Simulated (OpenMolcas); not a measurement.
# Ho³⁺ among point charges: CASSCF levels and susceptibility

Aim: the splitting of the states of Ho³⁺ in the field of 2 point charges, its lowest levels with spin-orbit coupling and its magnetic susceptibility.

The numbers are computed with OpenMolcas 26.06 (state-averaged CASSCF, spin-orbit coupling by RASSI with atomic mean-field integrals), except any that are marked as measured or tabulated.

**1. Starting point**

| Quantity | Value |
| --- | --- |
| Species | Ho³⁺ (holmium, Z = 67, 64 electrons) |
| Basis | ANO-RCC-VDZP [7s6p4d2f1g], 68 functions |
| Scalar Hamiltonian | DKH2, point nucleus |
| Inactive shells | 1s 2s 2p 3s 3p 3d 4s 4p 4d 5s 5p |
| Active space | 10 electrons in 7 orbitals (4f) |
| Some configurations of this space | 4f¹⁰ |
| Orbitals | optimised for the highest spin of each parity, averaged over all roots |

Outer shells as boxes (Hund's rule):

4f10
```
4f [↑↓][↑↓][↑↓][↑ ][↑ ][↑ ][↑ ]
```

The ion sits among 2 point charges of -1.5 e arranged as a linear pair (D∞h), 2.54 Å from the ion.

Each step is its own input file, run in one work folder so that later steps find the files of earlier ones. Labels, J, g values, rates, χT and fits are worked out afterwards by a script from the matrices that RASSI stores. The input lists half of the charges; inversion (Group=XYZ) makes the rest.

**2. Basis and integrals**

File a.inp:

```
&GATEWAY
Coord
1

Ho 0.0 0.0 0.0
Basis=ANO-RCC-VDZP
Group=XYZ
NoMove
AngMom=0.0 0.0 0.0
AMFI
XField
1 Angstrom 0
0.000000 0.000000 2.540000 -1.500000
&SEWARD
```

Launch:

```sh
$ OMP_NUM_THREADS=1 MOLCAS_MEM=2252 MOLCAS_PROJECT=a pymolcas a.inp > a.log
```

Output:

```text
Basis set label: HO.ANO-RCC...7S6P4D2F1G.

      Electronic valence basis set:
      ------------------
      Associated Effective Charge  67.000000 au
      Associated Actual Charge     67.000000 au
      Nuclear Model: Point charge

      Shell  nPrim  nBasis  Cartesian Spherical Contaminant
         s      25       7        X
         p      22       6        X
         d      15       4                 X
         f      11       2                 X
         g       4       1                 X
                  Relativistic Douglas-Kroll-Hess integrals:
                    - DKH order of Hamiltonian: 2
                    - DKH order of Properties : 0
                  Atomic mean-field integrals
```

**3. Reference wave functions, quintets of even parity, 35 roots**

File a.inp:

```
&RASSCF
FileOrb=start.orb
Symmetry=1
Spin=5
nActEl=10 0 0
Inactive=15 12
Ras2=0 7
CIRoot=35 35 1
SDav=35
CIMx=300
Iter=120 100
PrWF=0.3
OrbListing=Nothing
MaxOrb=0
>>> COPY $Project.JobIph JOB001
```

Launch:

```sh
$ OMP_NUM_THREADS=1 MOLCAS_MEM=2252 MOLCAS_PROJECT=a pymolcas a.inp > a.log
```

start.orb holds the contracted functions of the basis, ordered by shell, or the orbitals of the step before.

Output:

```text
Wave function specifications:
      -----------------------------

      Number of closed shell electrons          54
      Number of electrons in active shells      10
      Max number of holes in RAS1 space          0
      Max nr of electrons in RAS3 space          0
      Number of inactive orbitals               27
      Number of active orbitals                  7
      Number of secondary orbitals              34
      Spin quantum number                      2.0
      State symmetry                             1
Orbital specifications:
      -----------------------

      Symmetry species                           1   2
                                                ag  au
      Frozen orbitals                            0   0
      Inactive orbitals                         15  12
      Active orbitals                            0   7
      RAS1 orbitals                              0   0
      RAS2 orbitals                              0   7
      RAS3 orbitals                              0   0
      Secondary orbitals                        21  13
      Deleted orbitals                           0   0
      Number of basis functions                 36  32
      Number of CSFs                            35
      Number of root(s) required                35
      Iter CI   SX   CI       RASSCF       Energy    max ROT     max BLB   max BLB  Level Ln srch  Step   QN
          iter iter root      energy       change     param      element    value   shift minimum  type update
 Nr of preliminary CI iterations:   1
      Total energies have been shifted. Add               -12000.00 au
        1   1    7    0  -605.21408176    0.00E+00  -6.91E-02   16  29 2  3.27E-01*  0.00   0.00    SX    NO
        2   1    9    0  -605.25905088   -4.50E-02* -7.30E-02   13  26 2 -3.03E-01*  0.00   0.00    SX    NO
        3   1    8    0  -605.24914624    9.90E-03*  7.11E-02   19  32 2  3.27E-01*  0.00   0.00    SX    NO
        4   1    9    0  -605.25914834   -1.00E-02*  7.17E-02   13  26 2 -2.98E-01*  0.00   0.00    SX    NO
        5   1    8    0  -605.24802829    1.11E-02* -2.23E-02   13  26 2  3.30E-01*  0.00   0.49    LS   YES
        6   1    8    0  -605.34317483   -9.51E-02*  2.57E-02   13  26 2  1.27E-01*  0.00   1.64    SX   YES
        7   1    8    0  -605.34965750   -6.48E-03*  2.10E-02   19  32 2 -9.68E-02*  0.00   0.56    SX   YES
        8   1    8    0  -605.35207259   -2.42E-03*  1.85E-02   13  26 2  8.64E-02*  0.00   0.53    SX   YES
        9   1    8    0  -605.35381839   -1.75E-03*  1.67E-02   13  26 2 -7.50E-02*  0.00   0.53    SX   YES
       10   1    8    0  -605.35465498   -8.37E-04*  1.55E-02   19  32 2  7.07E-02*  0.00   0.52    SX   YES
        ...
       26   1    8    0  -605.35755814    6.46E-06* -7.65E-03   13  26 2  4.73E-02*  0.00   0.50    SX   YES
       27   1    7    0  -605.35951529   -1.96E-03*  2.25E-03   19  32 2 -1.96E-02*  0.00   0.70    QN   YES
       28   1    5    0  -605.35992977   -4.14E-04*  1.11E-05   11  24 2  7.33E-05   0.00   1.00    QN   YES
       29   1    4    0  -605.35992977   -4.73E-09   1.43E-06   11  24 2  7.10E-06   0.00   1.11    QN   YES
      Convergence after 29 iterations
       30   1    4    0  -605.35992977   -7.28E-11   1.43E-06   16  22 2 -3.52E-07   0.00   1.11    QN   YES
      Natural orbitals and occupation numbers for root  1
      sym 2:   1.500000   1.500000   1.500000   1.000000   1.500000   1.500000   1.500000
      Natural orbitals and occupation numbers for root  2
      sym 2:   1.500000   1.500000   1.500000   1.000000   1.500000   1.500000   1.500000
      Natural orbitals and occupation numbers for root  3
      sym 2:   1.500000   1.500000   1.000000   2.000000   1.000000   1.500000   1.500000
::    RASSCF root number  1 Total energy: -12605.44333229
::    RASSCF root number  2 Total energy: -12605.44333229
::    RASSCF root number  3 Total energy: -12605.44175840
::    RASSCF root number  4 Total energy: -12605.44175840
::    RASSCF root number  5 Total energy: -12605.44100330
::    RASSCF root number  6 Total energy: -12605.44100330
::    RASSCF root number  7 Total energy: -12605.44051423
::    RASSCF root number  8 Total energy: -12605.44051423
::    RASSCF root number  9 Total energy: -12605.44012663
::    RASSCF root number 10 Total energy: -12605.44012663
::    RASSCF root number 11 Total energy: -12605.43985129
::    RASSCF root number 12 Total energy: -12605.43985129
::    RASSCF root number 13 Total energy: -12605.43974934
::    RASSCF root number 14 Total energy: -12605.36260853
::    RASSCF root number 15 Total energy: -12605.36193175
::    RASSCF root number 16 Total energy: -12605.36193175
::    RASSCF root number 17 Total energy: -12605.36035986
::    RASSCF root number 18 Total energy: -12605.36035986
::    RASSCF root number 19 Total energy: -12605.36020189
::    RASSCF root number 20 Total energy: -12605.35766611
::    RASSCF root number 21 Total energy: -12605.35766611
::    RASSCF root number 22 Total energy: -12605.31369065
::    RASSCF root number 23 Total energy: -12605.31369065
::    RASSCF root number 24 Total energy: -12605.31364434
::    RASSCF root number 25 Total energy: -12605.31359005
::    RASSCF root number 26 Total energy: -12605.31359005
::    RASSCF root number 27 Total energy: -12605.31309525
::    RASSCF root number 28 Total energy: -12605.31309525
::    RASSCF root number 29 Total energy: -12605.31301489
::    RASSCF root number 30 Total energy: -12605.31301489
```

**4. CASSCF: triplets of even parity, 162 roots**

File a.inp:

```
&RASSCF
FileOrb=start.orb
Symmetry=1
Spin=3
nActEl=10 0 0
Inactive=15 12
Ras2=0 7
CIRoot=162 162 1
SDav=210
CIMx=300
Iter=120 100
PrWF=0.3
OrbListing=Nothing
MaxOrb=0
CIOnly
>>> COPY $Project.JobIph JOB002
```

Launch:

```sh
$ OMP_NUM_THREADS=1 MOLCAS_MEM=2252 MOLCAS_PROJECT=a pymolcas a.inp > a.log
```

Output:

```text
Wave function specifications:
      -----------------------------

      Number of closed shell electrons          54
      Number of electrons in active shells      10
      Max number of holes in RAS1 space          0
      Max nr of electrons in RAS3 space          0
      Number of inactive orbitals               27
      Number of active orbitals                  7
      Number of secondary orbitals              34
      Spin quantum number                      1.0
      State symmetry                             1
Orbital specifications:
      -----------------------

      Symmetry species                           1   2
                                                ag  au
      Frozen orbitals                            0   0
      Inactive orbitals                         15  12
      Active orbitals                            0   7
      RAS1 orbitals                              0   0
      RAS2 orbitals                              0   7
      RAS3 orbitals                              0   0
      Secondary orbitals                        21  13
      Deleted orbitals                           0   0
      Number of basis functions                 36  32
      Number of CSFs                           210
      Number of root(s) required               162
      Iter CI   SX   CI       RASSCF       Energy    max ROT     max BLB   max BLB  Level Ln srch  Step   QN
          iter iter root      energy       change     param      element    value   shift minimum  type update
 Nr of preliminary CI iterations:   1
        1   1    0    0-12605.25003161    0.00E+00   0.00E+00   13  26 2 -1.08E-02*  0.00   0.00    SX    NO
      Natural orbitals and occupation numbers for root  1
      sym 2:   1.464176   1.424803   1.402187   1.417667   1.402187   1.424803   1.464176
      Natural orbitals and occupation numbers for root  2
      sym 2:   1.463561   1.426300   1.398150   1.400340   1.406036   1.441932   1.463682
      Natural orbitals and occupation numbers for root  3
      sym 2:   1.463682   1.426300   1.406036   1.400340   1.398150   1.441932   1.463561
::    RASSCF root number  1 Total energy: -12605.34485957
::    RASSCF root number  2 Total energy: -12605.34484717
::    RASSCF root number  3 Total energy: -12605.34484717
::    RASSCF root number  4 Total energy: -12605.34480887
::    RASSCF root number  5 Total energy: -12605.34480887
::    RASSCF root number  6 Total energy: -12605.34474057
::    RASSCF root number  7 Total energy: -12605.34474057
::    RASSCF root number  8 Total energy: -12605.34463513
::    RASSCF root number  9 Total energy: -12605.34463513
::    RASSCF root number 10 Total energy: -12605.34448574
::    RASSCF root number 11 Total energy: -12605.34448574
::    RASSCF root number 12 Total energy: -12605.34428658
::    RASSCF root number 13 Total energy: -12605.34428658
::    RASSCF root number 14 Total energy: -12605.34407372
::    RASSCF root number 15 Total energy: -12605.34407372
::    RASSCF root number 16 Total energy: -12605.32024411
::    RASSCF root number 17 Total energy: -12605.32024411
::    RASSCF root number 18 Total energy: -12605.31892516
::    RASSCF root number 19 Total energy: -12605.31892516
::    RASSCF root number 20 Total energy: -12605.31779309
::    RASSCF root number 21 Total energy: -12605.31779309
::    RASSCF root number 22 Total energy: -12605.31694082
::    RASSCF root number 23 Total energy: -12605.31694082
::    RASSCF root number 24 Total energy: -12605.31645123
::    RASSCF root number 25 Total energy: -12605.31645123
::    RASSCF root number 26 Total energy: -12605.31629870
::    RASSCF root number 27 Total energy: -12605.30827627
::    RASSCF root number 28 Total energy: -12605.30827627
::    RASSCF root number 29 Total energy: -12605.30771686
::    RASSCF root number 30 Total energy: -12605.30771686
```

CIOnly: the orbitals of an earlier block are kept, and only the CI is solved.

**5. Reference wave functions, singlets of even parity, 162 roots**

File a.inp:

```
&RASSCF
FileOrb=start.orb
Symmetry=1
Spin=1
nActEl=10 0 0
Inactive=15 12
Ras2=0 7
CIRoot=162 162 1
SDav=196
CIMx=300
Iter=120 100
PrWF=0.3
OrbListing=Nothing
MaxOrb=0
CIOnly
>>> COPY $Project.JobIph JOB003
```

Launch:

```sh
$ OMP_NUM_THREADS=1 MOLCAS_MEM=2252 MOLCAS_PROJECT=a pymolcas a.inp > a.log
```

Output:

```text
Wave function specifications:
      -----------------------------

      Number of closed shell electrons          54
      Number of electrons in active shells      10
      Max number of holes in RAS1 space          0
      Max nr of electrons in RAS3 space          0
      Number of inactive orbitals               27
      Number of active orbitals                  7
      Number of secondary orbitals              34
      Spin quantum number                      0.0
      State symmetry                             1
Orbital specifications:
      -----------------------

      Symmetry species                           1   2
                                                ag  au
      Frozen orbitals                            0   0
      Inactive orbitals                         15  12
      Active orbitals                            0   7
      RAS1 orbitals                              0   0
      RAS2 orbitals                              0   7
      RAS3 orbitals                              0   0
      Secondary orbitals                        21  13
      Deleted orbitals                           0   0
      Number of basis functions                 36  32
      Number of CSFs                           196
      Number of root(s) required               162
      Iter CI   SX   CI       RASSCF       Energy    max ROT     max BLB   max BLB  Level Ln srch  Step   QN
          iter iter root      energy       change     param      element    value   shift minimum  type update
 Nr of preliminary CI iterations:   1
        1   1    0    0-12605.16851139    0.00E+00   0.00E+00   13  26 2 -1.78E-02*  0.00   0.00    SX    NO
      Natural orbitals and occupation numbers for root  1
      sym 2:   1.587187   1.318058   1.586289   1.016934   1.586289   1.318058   1.587187
      Natural orbitals and occupation numbers for root  2
      sym 2:   1.787618   1.348371   1.268571   1.083647   1.606250   1.372887   1.532656
      Natural orbitals and occupation numbers for root  3
      sym 2:   1.787618   1.348371   1.606250   1.083647   1.268571   1.372887   1.532656
::    RASSCF root number  1 Total energy: -12605.28767561
::    RASSCF root number  2 Total energy: -12605.28757925
::    RASSCF root number  3 Total energy: -12605.28757925
::    RASSCF root number  4 Total energy: -12605.28729741
::    RASSCF root number  5 Total energy: -12605.28729741
::    RASSCF root number  6 Total energy: -12605.28684895
::    RASSCF root number  7 Total energy: -12605.28684895
::    RASSCF root number  8 Total energy: -12605.28625559
::    RASSCF root number  9 Total energy: -12605.28625559
::    RASSCF root number 10 Total energy: -12605.28552691
::    RASSCF root number 11 Total energy: -12605.28552691
::    RASSCF root number 12 Total energy: -12605.28463908
::    RASSCF root number 13 Total energy: -12605.28463908
::    RASSCF root number 14 Total energy: -12605.28350827
::    RASSCF root number 15 Total energy: -12605.28350827
::    RASSCF root number 16 Total energy: -12605.28197162
::    RASSCF root number 17 Total energy: -12605.28197162
::    RASSCF root number 18 Total energy: -12605.26841520
::    RASSCF root number 19 Total energy: -12605.26841520
::    RASSCF root number 20 Total energy: -12605.26791049
::    RASSCF root number 21 Total energy: -12605.26791049
::    RASSCF root number 22 Total energy: -12605.26741688
::    RASSCF root number 23 Total energy: -12605.25796023
::    RASSCF root number 24 Total energy: -12605.25796023
::    RASSCF root number 25 Total energy: -12605.25492184
::    RASSCF root number 26 Total energy: -12605.25492184
::    RASSCF root number 27 Total energy: -12605.25342880
::    RASSCF root number 28 Total energy: -12605.25342880
::    RASSCF root number 29 Total energy: -12605.25288381
::    RASSCF root number 30 Total energy: -12605.25288381
```

CIOnly: the orbitals of an earlier block are kept, and only the CI is solved.

[end of part 1 of 2]

Timing: the OpenMolcas run behind this took 69 s of wall time on one thread of Arm Neoverse V1. The host was shared, so the time is rough.
